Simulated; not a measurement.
# Ti2O3: sliding across a plane, part 2 of 3

The task, for Ti2O3: slide the crystal rigidly across a (0 0 1) plane.

DFT r2SCAN, scalar-relativistic, plane waves, PAW. The steps go on from the part before.

## Step 4: Point f = 0.200

input.yaml reads:

```yaml
crystal:
  lattice:
    - [-5.1565949348, 0.0, 0.0063918556]
    - [0.0, -3.0078148287, 0.0]
    - [2.1933878475, -0.6015629657, 14.141508997]
  atoms:
    - { symbol: Ti, position: [0.1716104662, 0.7093258235, 0.2033708825] }
    - { symbol: Ti, position: [0.6716104662, 0.6093258235, 0.7033708825] }
    - { symbol: Ti, position: [0.7434629788, 0.5730432976, 0.884783512] }
    - { symbol: Ti, position: [0.2434629788, 0.6730432976, 0.384783512] }
    - { symbol: Ti, position: [0.7565370212, 0.1776367024, 0.361816488] }
    - { symbol: Ti, position: [0.2565370212, 0.0776367024, 0.861816488] }
    - { symbol: Ti, position: [0.3283895338, 0.2413541765, 0.0432291175] }
    - { symbol: Ti, position: [0.8283895338, 0.1413541765, 0.5432291175] }
    - { symbol: O, position: [0.3656405899, 0.1904815858, 0.2975920712] }
    - { symbol: O, position: [0.8656405899, 0.0904815858, 0.7975920712] }
    - { symbol: O, position: [0.0430159028, 0.2246985352, 0.1265073242] }
    - { symbol: O, position: [0.5430159028, 0.1246985352, 0.6265073242] }
    - { symbol: O, position: [0.9001694916, 0.6920333442, 0.2898332788] }
    - { symbol: O, position: [0.4001694916, 0.5920333442, 0.7898332788] }
    - { symbol: O, position: [0.5998305084, 0.0586466558, 0.9567667212] }
    - { symbol: O, position: [0.0998305084, 0.1586466558, 0.4567667212] }
    - { symbol: O, position: [0.4569840972, 0.7259814648, 0.1200926758] }
    - { symbol: O, position: [0.9569840972, 0.6259814648, 0.6200926758] }
    - { symbol: O, position: [0.1343594101, 0.5601984142, 0.9490079288] }
    - { symbol: O, position: [0.6343594101, 0.6601984142, 0.4490079288] }
basis:
  ecutwfc: 500
kpoints:
  mp_grid: { grid: [7, 11, 3] }
hamiltonian:
  xc: r2scan
scf:
  occupations: { method: gaussian, width: 0.03 }
output:
  forces: true
  stress: true
  eigenvalues: true
  write_density: true
  write_potential: true
  elf: true
  volumetric_format: npy
```

On the command line:

```
dft run input.yaml --threads 2 --pin off --max-ram 5120MiB --backend cpu --events-out ev --progress --plain --runs-dir out
```

The program printed:

```text
Warning: RAYON_NUM_THREADS=2 ignored (pool sized by the plan → 2); use --threads N
Engine: dft, x86_64-unknown-linux-gnu
Pseudopotentials: kind: paw
Pseudopotential: Ti, paw, valence charge 12, recommended cutoff 500 eV (meta_gga), Ti.paw
Pseudopotential: O, paw, valence charge 6, recommended cutoff 500 eV (meta_gga), O.paw
Functional definition: r2SCAN
  parameter k0 = 0.174
  parameter k1 = 0.065
  parameter a1 = 4.9479
  exchange = r2scan_x(k0 = k0, k1 = k1, a1 = a1)
  correlation = r2scan_c
Crystal: 20 atoms, lattice volume = 219.378 Å³
Basis set: ecut = 500 eV, 5591 PW (Γ), exchange–correlation on 160×96×432 points (64 copies of the dense FFT grid, shifted against one another)
Bands: 104, of which v1, the nominal top of the filled ones, is band 84 counted from 1 (83 counted from 0)
Symmetry: 1 space group operations
Space group: P1 (ITA 1), of the structure as read, at distance tolerance 6.0e-5 Å
k-points: 116 of 231 (time reversal used)
Non-local potential: Ti, projectors of the file, l = 0: 3, l = 1: 2, l = 2: 3, l = 3: 1
Non-local potential: O, projectors of the file, l = 0: 2, l = 1: 2, l = 2: 1
PAW form: soft (Blöchl's): semilocal exchange-correlation on the pseudo side does not see the compensation charge
PAW frozen core: Ti, regenerated for the run's functional (the file was generated under x = pbe(κ = 0.804, μ = 0.2195149727645171), c = pbe(β = 0.06672455060314922))
PAW frozen core: O, regenerated for the run's functional (the file was generated under x = pbe(κ = 0.804, μ = 0.2195149727645171), c = pbe(β = 0.06672455060314922))
PAW one-centre angular grid: Ti, 590 points (default); XC on 160 Gauss nodes
PAW one-centre angular grid: O, 302 points (default); XC on 160 Gauss nodes
Initial density: superposition of atomic densities (neutral atoms: chi_scale 0, normalization atom), corrected by the library's trained network
Initial wavefunctions: pseudopotential atomic-orbital guess
Functional: x = r2scan, c = r2scan; τ floored in thin density (d = 2e-4 eV/Å³)
SCF iter   1: F=—  HF=-26886.661003 eV  |F-HF|=—  |Δ(HF+E_count)|=         —  Δρ=2.37e-2  dr2=1.35e0  dr2_τ=1.15e0  ethr=1.77e-3  ⟨swp⟩=5.2  Hψ=45616  notcnv=0  defer=61
preconditioner: auto → Resta (q_TF=auto, 2.610 Å⁻¹)  ε∞=6.5  [insulator: Δε(μ)=0.214 eV  Ē_g=10.932 eV  σ=0.030 eV  W_gap=1.00  n_scr=68 (ndim 8)  ℏωp=25.6 eV  f_vac=0.083  D(μ)=0.00/eV (n_scr^D=0)  ε∞_Penn≈6.5]
SCF iter   2: F=—  HF=-26887.204574 eV  |F-HF|=—  |Δ(HF+E_count)|=   5.44e-1  Δρ=1.38e-2  dr2=6.87e-1  dr2_τ=5.27e-2  ethr=8.04e-4  ⟨swp⟩=2.4  Hψ=23706  notcnv=0  defer=1546
SCF iter   3: F=—  HF=-26887.218648 eV  |F-HF|=—  |Δ(HF+E_count)|=   1.41e-2  Δρ=1.19e-2  dr2=8.22e-1  dr2_τ=2.16e-2  ethr=4.09e-4  ⟨swp⟩=3.5  Hψ=24631  notcnv=0  defer=1579
SCF iter   4: F=—  HF=-26887.179614 eV  |F-HF|=—  |Δ(HF+E_count)|=   3.90e-2  Δρ=4.95e-3  dr2=5.47e-2  dr2_τ=3.13e-3  ethr=4.09e-4  ⟨swp⟩=3.2  Hψ=15586  notcnv=0  defer=1573
SCF iter   5: F=—  HF=-26887.184590 eV  |F-HF|=—  |Δ(HF+E_count)|=   4.98e-3  Δρ=4.49e-3  dr2=8.37e-2  dr2_τ=3.74e-3  ethr=3.25e-5  ⟨swp⟩=3.0  Hψ=15803  notcnv=0  defer=1557
SCF iter   6: F=—  HF=-26887.179898 eV  |F-HF|=—  |Δ(HF+E_count)|=   4.69e-3  Δρ=9.95e-4  dr2=4.19e-3  dr2_τ=1.87e-4  ethr=3.25e-5  ⟨swp⟩=2.4  Hψ=13252  notcnv=0  defer=1551
SCF iter   7: F=—  HF=-26887.180017 eV  |F-HF|=—  |Δ(HF+E_count)|=   1.20e-4  Δρ=9.21e-4  dr2=3.91e-3  dr2_τ=1.57e-4  ethr=2.50e-6  ⟨swp⟩=2.1  Hψ=15036  notcnv=0  defer=1550
SCF iter   8: F=—  HF=-26887.179829 eV  |F-HF|=—  |Δ(HF+E_count)|=   1.88e-4  Δρ=3.95e-4  dr2=6.40e-4  dr2_τ=3.22e-5  ethr=2.33e-6  ⟨swp⟩=2.0  Hψ=13609  notcnv=0  defer=1551
SCF iter   9: F=—  HF=-26887.179822 eV  |F-HF|=—  |Δ(HF+E_count)|=   6.90e-6  Δρ=2.52e-4  dr2=2.89e-4  dr2_τ=1.31e-5  ethr=3.81e-7  ⟨swp⟩=2.0  Hψ=14254  notcnv=0  defer=1551
SCF iter  10: F=—  HF=-26887.179814 eV  |F-HF|=—  |Δ(HF+E_count)|=   8.04e-6  Δρ=1.22e-4  dr2=4.39e-5  dr2_τ=2.75e-6  ethr=1.72e-7  ⟨swp⟩=2.0  Hψ=13661  notcnv=0  defer=1551
SCF iter  11: F=—  HF=-26887.179957 eV  |F-HF|=—  |Δ(HF+E_count)|=   1.42e-4  Δρ=9.52e-5  dr2=3.08e-5  dr2_τ=1.84e-6  ethr=2.62e-8  ⟨swp⟩=2.0  Hψ=16082  notcnv=0  defer=1551
SCF iter  12: F=—  HF=-26887.179958 eV  |F-HF|=—  |Δ(HF+E_count)|=   1.27e-6  Δρ=7.49e-5  dr2=2.68e-5  dr2_τ=9.95e-7  ethr=1.83e-8  ⟨swp⟩=2.0  Hψ=14168  notcnv=0  defer=1551
SCF iter  13: F=—  HF=-26887.179958 eV  |F-HF|=—  |Δ(HF+E_count)|=   2.50e-7  Δρ=1.86e-5  dr2=8.80e-7  dr2_τ=5.79e-8  ethr=1.60e-8  ⟨swp⟩=2.0  Hψ=11164  notcnv=0  defer=1551
SCF iter  14: F=—  HF=-26887.179959 eV  |F-HF|=—  |Δ(HF+E_count)|=   5.35e-7  Δρ=2.46e-5  dr2=2.82e-6  dr2_τ=9.15e-8  ethr=5.24e-10  ⟨swp⟩=2.0  Hψ=15141  notcnv=0  defer=1551
SCF iter  15: F=—  HF=-26887.179959 eV  |F-HF|=—  |Δ(HF+E_count)|=   1.28e-7  Δρ=1.17e-5  dr2=6.86e-7  dr2_τ=2.40e-8  ethr=5.24e-10  ⟨swp⟩=2.0  Hψ=15050  notcnv=0  defer=1551
SCF iter  16: F=—  HF=-26887.179959 eV  |F-HF|=—  |Δ(HF+E_count)|=   2.63e-8  Δρ=9.57e-6  dr2=4.26e-7  dr2_τ=1.39e-8  ethr=4.08e-10  ⟨swp⟩=2.0  Hψ=11552  notcnv=0  defer=1551
SCF iter  17: F=-26887.179959 eV  HF=-26887.179959 eV  |F-HF|=1.95e-8  |Δ(HF+E_count)|=   2.02e-8  Δρ=3.09e-6  dr2=3.33e-8  dr2_τ=1.55e-9  ethr=5.95e-11  ⟨swp⟩=15.9  Hψ=92051  notcnv=0
SCF 1 converged in 17 iterations: F = -26887.179959 eV  dr2 = 3.33e-8
SCF converged after 17 iterations
Free energy (F): -26887.179959 eV
Harris-Foulkes:  -26887.179959 eV  (|F-HF|=1.95e-8)
Internal energy: -26887.179959 eV  (E = F + TS)
E sigma→0 (E₀):  -26887.179959 eV
Entropy (-TS):   -0.000000 eV (-0.000 meV/atom)
Fermi energy:    12.462147 eV
--- Per-component energies (eV) ---
  E_band       = -1587.416113
  E_kinetic    = 4322.791849
  E_local      = -12480.270774  (includes V_loc(G=0)·N_el)
  E_nonlocal   = 616.298249
  E_hartree    = 5012.787370
  E_xc         = -1637.975606
  E_vxc        = -2350.154047  (∫ρ·V_xc dr)
  E_paw        = -10370.348118  (= ΣΔE_a)
  E_vpaw       = -1876.974010  (= ΣTr[D̂ρ^β])
  E_aug_tail   = 0.013149  (compensation charges beyond the density's cutoff)
  E_vtau       = 155.303478  (kinetic-family band-sum trace: ∫τ·v_τ [+ j·A + Jᵃ·Aᵃ] dr)
  E_ewald      = -12348.065130
  E_core_change = -2.410948  (= ΣΔE_core)
  E_smearing   = -0.000000  (= −TS)
  E_closure    = 0.000000  (closes the sum)
  Σ components = -26887.179959   (vs F -26887.179959, Δ=0.00e0)
--- Forces (eV/Å), atoms counted from 1 ---
  atom   1  Ti     0.01453864    -0.10576852     0.16273769
  atom   2  Ti     0.05378004    -0.04391604     0.01889134
  atom   3  Ti     0.18713786    -0.16154934    -0.06197715
  atom   4  Ti     0.00049228    -0.01329066     0.01295237
  atom   5  Ti    -0.00455635    -0.00235332     0.01818727
  atom   6  Ti    -0.26998869    -0.06656077    -0.21472240
  atom   7  Ti    -1.93779091     1.46251744     2.84129589
  atom   8  Ti     0.01231125     0.00127020     0.05978909
  atom   9  O     -0.00311138     0.04731074    -0.02043128
  atom  10  O     -0.04881322    -0.01638235    -0.05860823
  atom  11  O     -0.18072432     0.27114076    -0.16094051
  atom  12  O     -0.02241584    -0.00853697    -0.03358413
  atom  13  O      0.01512767     0.01595151    -0.02977885
  atom  14  O     -0.01130595     0.21597480    -0.16582639
  atom  15  O      0.33959410    -0.43056610     0.14153312
  atom  16  O     -0.00494525     0.00107049    -0.01786008
  atom  17  O      0.29943040     0.75009354    -0.31766755
  atom  18  O     -0.00697513     0.00560932    -0.03832405
  atom  19  O      1.56572702    -1.92645471    -2.12631033
  atom  20  O      0.00254477     0.00438962    -0.00944689
  max |Σ_I F_I| component: 9.10e-5 eV/Å
--- Stress (GPa, compression-positive) ---
        0.254440      -0.204929      -1.468567
       -0.204928       2.015805       3.082047
       -1.468568       3.082048       2.945416
  P = ⅓ Tr σ = 1.7386 GPa (17.386 kbar)
--- Band table (eV; the first three rows and the last of 116) ---
  k-point 0: bands = ["-48.5908", "-48.4865", "-48.4660", "-48.4204", "-48.1496", "-48.0849", "-48.0797", "-47.9924", "-24.1225", "-23.9210", "-23.8961", "-23.8816", "-23.8180", "-23.7806", "-23.7310", "-23.7226", "-23.6994", "-23.6942", "-23.6814", "-23.6428", "-23.6336", "-23.6011", "-23.3953", "-23.3222", "-23.2937", "-23.2841", "-23.2073", "-23.1844", "-23.0978", "-23.0336", "-22.9893", "-22.9226", "-10.1627", "-9.9939", "-9.4770", "-9.3508", "-9.1084", "-8.8844", "-8.7835", "-8.7168", "-8.4917", "-8.2448", "-8.1562", "-8.0223", "3.6821", "3.7763", "3.8330", "4.0626", "4.8105", "4.8455", "4.9750", "5.0665", "5.2027", "5.2885", "5.3368", "5.3729", "5.4297", "5.5184", "5.6076", "5.6811", "6.0750", "6.1201", "6.2254", "6.2859", "6.3926", "6.4687", "6.6951", "6.7830", "6.8848", "6.9015", "7.0219", "7.0650", "7.3260", "7.4458", "7.5874", "7.7890", "7.8772", "7.9307", "8.2572", "8.3707", "11.3923", "11.5114", "11.6585", "12.0165", "12.6627", "12.6994", "12.7421", "12.7613", "12.8418", "12.9745", "13.1115", "13.3097", "13.3414", "13.5371", "13.6100", "13.6484", "14.0227", "14.0682", "14.1112", "14.1702", "14.2244", "14.4372", "14.5582", "14.7068"]
  k-point 1: bands = ["-48.5908", "-48.4866", "-48.4660", "-48.4204", "-48.1496", "-48.0849", "-48.0797", "-47.9924", "-24.1222", "-23.9244", "-23.8969", "-23.8760", "-23.8211", "-23.7809", "-23.7406", "-23.7226", "-23.6952", "-23.6902", "-23.6623", "-23.6429", "-23.6349", "-23.6170", "-23.3953", "-23.3223", "-23.2937", "-23.2841", "-23.2073", "-23.1843", "-23.0874", "-23.0481", "-22.9838", "-22.9230", "-10.1483", "-10.0190", "-9.4569", "-9.3495", "-9.0767", "-8.9518", "-8.7784", "-8.7317", "-8.4243", "-8.2802", "-8.1538", "-8.0220", "3.7061", "3.7868", "3.8506", "3.9863", "4.7119", "4.8419", "5.0067", "5.1861", "5.2660", "5.3282", "5.3408", "5.3754", "5.4018", "5.4901", "5.6492", "5.6889", "6.0231", "6.1062", "6.2222", "6.2465", "6.3213", "6.4151", "6.5656", "6.7447", "6.8934", "6.9904", "7.0613", "7.2525", "7.3453", "7.4983", "7.6411", "7.7465", "7.8067", "7.8875", "8.2486", "8.3530", "11.4019", "11.4804", "11.7203", "11.9783", "12.6697", "12.7042", "12.7422", "12.7630", "12.8561", "12.9377", "13.1052", "13.2897", "13.4042", "13.5541", "13.5874", "13.6295", "14.0242", "14.0625", "14.1132", "14.1661", "14.2239", "14.4266", "14.5834", "14.6985"]
  k-point 2: bands = ["-48.5878", "-48.4833", "-48.4635", "-48.4181", "-48.1457", "-48.0812", "-48.0786", "-47.9909", "-24.1230", "-23.9166", "-23.8907", "-23.8757", "-23.8366", "-23.7773", "-23.7575", "-23.7246", "-23.7227", "-23.6856", "-23.6803", "-23.6707", "-23.6288", "-23.5989", "-23.4239", "-23.3487", "-23.3157", "-23.2992", "-23.2243", "-23.2064", "-23.0895", "-23.0299", "-22.9856", "-22.9197", "-10.0977", "-9.9322", "-9.4377", "-9.3120", "-9.0883", "-8.8882", "-8.7941", "-8.7346", "-8.4759", "-8.2621", "-8.1588", "-8.0272", "3.7727", "3.8658", "3.9247", "4.0812", "4.7229", "4.8734", "4.9108", "5.0935", "5.1599", "5.2689", "5.3158", "5.4089", "5.4623", "5.5896", "5.6786", "5.7872", "5.9724", "6.0704", "6.1273", "6.1984", "6.2699", "6.3452", "6.6431", "6.7791", "6.8569", "6.9417", "6.9818", "7.0999", "7.3521", "7.4178", "7.4772", "7.6329", "7.7496", "7.9603", "8.2253", "8.3292", "11.5495", "11.6574", "11.7586", "12.0970", "12.6627", "12.6920", "12.7474", "12.8009", "12.8704", "12.9360", "13.1140", "13.2832", "13.3656", "13.5126", "13.5821", "13.6343", "13.9509", "14.0047", "14.0772", "14.1346", "14.2435", "14.4107", "14.5466", "14.6935"]
  k-point 115: bands = ["-48.5877", "-48.4831", "-48.4634", "-48.4181", "-48.1269", "-48.0977", "-48.0694", "-48.0030", "-24.1226", "-23.9128", "-23.8743", "-23.8511", "-23.7867", "-23.7525", "-23.7417", "-23.7240", "-23.6921", "-23.6767", "-23.6643", "-23.6542", "-23.6068", "-23.5510", "-23.4812", "-23.4085", "-23.3755", "-23.3330", "-23.2869", "-23.2353", "-23.0694", "-23.0273", "-23.0005", "-22.9284", "-9.8430", "-9.6012", "-9.4763", "-9.3732", "-9.0230", "-8.9967", "-8.9823", "-8.9005", "-8.4076", "-8.2958", "-8.2296", "-8.1054", "4.0775", "4.2489", "4.3155", "4.4080", "4.4734", "4.7455", "4.8442", "4.9116", "5.0166", "5.1328", "5.3364", "5.4600", "5.5230", "5.6393", "5.7990", "5.9562", "6.0178", "6.1627", "6.2204", "6.2940", "6.3592", "6.4560", "6.5019", "6.6254", "6.7072", "6.8347", "6.9968", "7.0446", "7.1030", "7.1963", "7.2751", "7.4214", "7.6186", "7.7781", "7.9143", "8.0914", "11.5902", "11.8178", "11.9001", "12.0684", "12.5843", "12.7423", "12.8432", "12.8808", "12.9406", "13.0599", "13.2211", "13.2739", "13.4321", "13.4472", "13.5642", "13.6477", "13.7287", "13.7934", "13.9058", "14.0213", "14.2890", "14.4387", "14.4798", "14.5783"]
```

Wall time 3.6 min (2 threads of Intel Xeon 6975P-C (Granite Rapids), shared host); peak memory 2.6 GiB.

Density in a lattice plane of the grid's cell (edges 5.16 and 14.32 Å, at 0.125 of the third edge), which holds Ti and O.

Ten even steps from '0' (0.01 e/Å³) to '9' (9.25 e/Å³):
```
00002600
00410000
02920001
10000027
00000001
00000000
00004300
00004201
00000069
01000022
26000000
00000041
00010292
00161000
00010000
00000000
32000000
31000000
00460000
00110100
```
Columns run along the first of these edges and rows up along the second, over one cell in 8 and 20 even steps from the bottom left corner. Atoms in the plane (fractional): Ti at (0.26, 0.86), Ti at (0.83, 0.54), O at (0.87, 0.80), O at (0.54, 0.63), O at (0.10, 0.46).

ELF in the same plane.

Ten even steps from '0' (0.01) to '9' (0.85):
```
01339681
01736721
56260058
91500194
60000189
00005410
00078850
00089915
32016162
59700065
95910133
67210173
00585626
01959140
01896000
43100000
99401007
99120008
51762101
00545970
```
Columns run along the first of these edges and rows up along the second, over one cell in 8 and 20 even steps from the bottom left corner. Atoms in the plane (fractional): Ti at (0.26, 0.86), Ti at (0.83, 0.54), O at (0.87, 0.80), O at (0.54, 0.63), O at (0.10, 0.46).

Both are smooth fields of the valence electrons: close to the nuclei they are not physical.

Outside the cores ELF peaks at 0.85 in the shell around O, 0.6 Å from O; 0.85 beside O, off the lines to its neighbours, 0.6 Å from O; 0.84 on the O–Ti line, 0.7 Å from O.

[end of part 2 of 3]
